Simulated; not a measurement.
**Ionisation energy and size from Hf to Au**

Aim: how ionisation energy and size change along these elements, and how far this level of theory lands from NIST. Each species and its ion are run in their NIST ground configurations.

Program: a radial shooting solver on a logarithmic mesh, Libxc functionals. Level of theory: scalar-relativistic Kohn-Sham, SCAN, spin-unpolarised, spherical densities, finite nucleus. These are calculated values, not measurements, unless marked.

## Step 1: The atom as given

- species: Hf, Ta, W, Re, Os, Ir, Pt, Au
- runs: 16, each species and its next ion

## Step 2: Hf, [Xe] 4f14 5d2 6s2

Settings of this run:

```text
Z 72
configuration [Xe] 4f14 5d2 6s2
relativity scalar-relativistic
functional scan,scan
spin unpolarised
nucleus finite rms 5.347 fm
c 137.035999084
```

## Step 3: Hf⁺, [Xe] 4f14 5d1 6s2

Input: that of step 2 with these lines changed.

```diff
@@ -1,3 +1,3 @@
 Z 72
-configuration [Xe] 4f14 5d2 6s2
+configuration [Xe] 4f14 5d1 6s2
 relativity scalar-relativistic
```

## Step 4: Ta, [Xe] 4f14 5d3 6s2

Settings of this run:

```text
Z 73
configuration [Xe] 4f14 5d3 6s2
relativity scalar-relativistic
functional scan,scan
spin unpolarised
nucleus finite rms 5.3507 fm
c 137.035999084
```

## Step 5: Ta⁺, [Xe] 4f14 5d3 6s1

Input: that of step 4 with these lines changed.

```diff
@@ -1,3 +1,3 @@
 Z 73
-configuration [Xe] 4f14 5d3 6s2
+configuration [Xe] 4f14 5d3 6s1
 relativity scalar-relativistic
```

## Step 6: W, [Xe] 4f14 5d4 6s2

Settings of this run:

```text
Z 74
configuration [Xe] 4f14 5d4 6s2
relativity scalar-relativistic
functional scan,scan
spin unpolarised
nucleus finite rms 5.3658 fm
c 137.035999084
```

## Step 7: W⁺, [Xe] 4f14 5d4 6s1

Input: that of step 6 with these lines changed.

```diff
@@ -1,3 +1,3 @@
 Z 74
-configuration [Xe] 4f14 5d4 6s2
+configuration [Xe] 4f14 5d4 6s1
 relativity scalar-relativistic
```

## Step 8: Re, [Xe] 4f14 5d5 6s2

Settings of this run:

```text
Z 75
configuration [Xe] 4f14 5d5 6s2
relativity scalar-relativistic
functional scan,scan
spin unpolarised
nucleus finite rms 5.3698 fm
c 137.035999084
```

## Step 9: Re⁺, [Xe] 4f14 5d5 6s1

Input: that of step 8 with these lines changed.

```diff
@@ -1,3 +1,3 @@
 Z 75
-configuration [Xe] 4f14 5d5 6s2
+configuration [Xe] 4f14 5d5 6s1
 relativity scalar-relativistic
```

## Step 10: Os, [Xe] 4f14 5d6 6s2

Settings of this run:

```text
Z 76
configuration [Xe] 4f14 5d6 6s2
relativity scalar-relativistic
functional scan,scan
spin unpolarised
nucleus finite rms 5.4126 fm
c 137.035999084
```

## Step 11: Os⁺, [Xe] 4f14 5d6 6s1

Input: that of step 10 with these lines changed.

```diff
@@ -1,3 +1,3 @@
 Z 76
-configuration [Xe] 4f14 5d6 6s2
+configuration [Xe] 4f14 5d6 6s1
 relativity scalar-relativistic
```

## Step 12: Ir, [Xe] 4f14 5d7 6s2

Settings of this run:

```text
Z 77
configuration [Xe] 4f14 5d7 6s2
relativity scalar-relativistic
functional scan,scan
spin unpolarised
nucleus finite rms 5.4032 fm
c 137.035999084
```

## Step 13: Ir⁺, [Xe] 4f14 5d7 6s1

Input: that of step 12 with these lines changed.

```diff
@@ -1,3 +1,3 @@
 Z 77
-configuration [Xe] 4f14 5d7 6s2
+configuration [Xe] 4f14 5d7 6s1
 relativity scalar-relativistic
```

## Step 14: Pt, [Xe] 4f14 5d9 6s1

Settings of this run:

```text
Z 78
configuration [Xe] 4f14 5d9 6s1
relativity scalar-relativistic
functional scan,scan
spin unpolarised
nucleus finite rms 5.427 fm
c 137.035999084
```

## Step 15: Pt⁺, [Xe] 4f14 5d9

Input: that of step 14 with these lines changed.

```diff
@@ -1,3 +1,3 @@
 Z 78
-configuration [Xe] 4f14 5d9 6s1
+configuration [Xe] 4f14 5d9
 relativity scalar-relativistic
```

## Step 16: Au, [Xe] 4f14 5d10 6s1

Settings of this run:

```text
Z 79
configuration [Xe] 4f14 5d10 6s1
relativity scalar-relativistic
functional scan,scan
spin unpolarised
nucleus finite rms 5.4371 fm
c 137.035999084
```

## Step 17: Au⁺, [Xe] 4f14 5d10

Input: that of step 16 with these lines changed.

```diff
@@ -1,3 +1,3 @@
 Z 79
-configuration [Xe] 4f14 5d10 6s1
+configuration [Xe] 4f14 5d10
 relativity scalar-relativistic
```

Q: Predict the outcome of this session. Wanted: for each run, species; configuration; Δ-SCF; NIST; −ε(HOMO); its level; widest level; its <r>.

The runs gave:

| species | configuration | Δ-SCF (eV) | NIST (eV) | −ε(HOMO) (eV) | its level | widest level | its <r> (bohr) |
| --- | --- | --- | --- | --- | --- | --- | --- |
| Hf | [Xe] 4f14 5d2 6s2 | 6.459 | 6.825 (exp.) | 2.630 | 5d | 6s | 3.40 |
| Ta | [Xe] 4f14 5d3 6s2 | 8.803 | 7.550 (exp.) | 3.554 | 5d | 6s | 3.23 |
| W | [Xe] 4f14 5d4 6s2 | 9.308 | 7.864 (exp.) | 4.468 | 5d | 6s | 3.10 |
| Re | [Xe] 4f14 5d5 6s2 | 9.754 | 7.834 (exp.) | 5.386 | 5d | 6s | 2.98 |
| Os | [Xe] 4f14 5d6 6s2 | 10.115 | 8.438 (exp.) | 6.311 | 5d | 6s | 2.89 |
| Ir | [Xe] 4f14 5d7 6s2 | 10.413 | 8.967 (exp.) | 6.939 | 6s | 6s | 2.82 |
| Pt | [Xe] 4f14 5d9 6s1 | 9.286 | 8.959 (exp.) | 5.940 | 6s | 6s | 2.86 |
| Au | [Xe] 4f14 5d10 6s1 | 9.447 | 9.226 (exp.) | 5.995 | 6s | 6s | 2.80 |

Reference values: NIST Atomic Spectra Database (exp. measured, semi-emp. semi-empirical, theory a theoretical value adopted there). By these runs, which need not match the measured order, Ir holds its electron most tightly (10.413 eV) and Hf least (6.459 eV); the widest outer orbital is the 6s of Hf. Against the measured or semi-empirical entries the Δ-SCF values err by +12.0 % on average (signed), at worst +24.5 % (Re). For Hf, Ta, W, Re, Os the highest level isn't the widest one, so −ε(HOMO) and <r> belong to different orbitals, and Δ-SCF follows the ion's typed configuration. Spin polarisation and multiplet splitting are left out, so open shells lie too high by an amount that depends on their filling. Spin-orbit splitting is averaged out at the scalar-relativistic level.

**Sources of the measured values.**

NIST Atomic Spectra Database reports: ionisation energy of Hf 6.82507 eV; ionisation energy of Ta 7.54957 eV; ionisation energy of W 7.86403 eV; ionisation energy of Re 7.83352 eV; ionisation energy of Os 8.43823 eV; ionisation energy of Ir 8.96702 eV; ionisation energy of Pt 8.95883 eV; ionisation energy of Au 9.22555 eV.

Run times: 16 timed runs behind this took 0.12 to 0.22 s of wall time each (median 0.14 s), on one thread (processor not recorded).
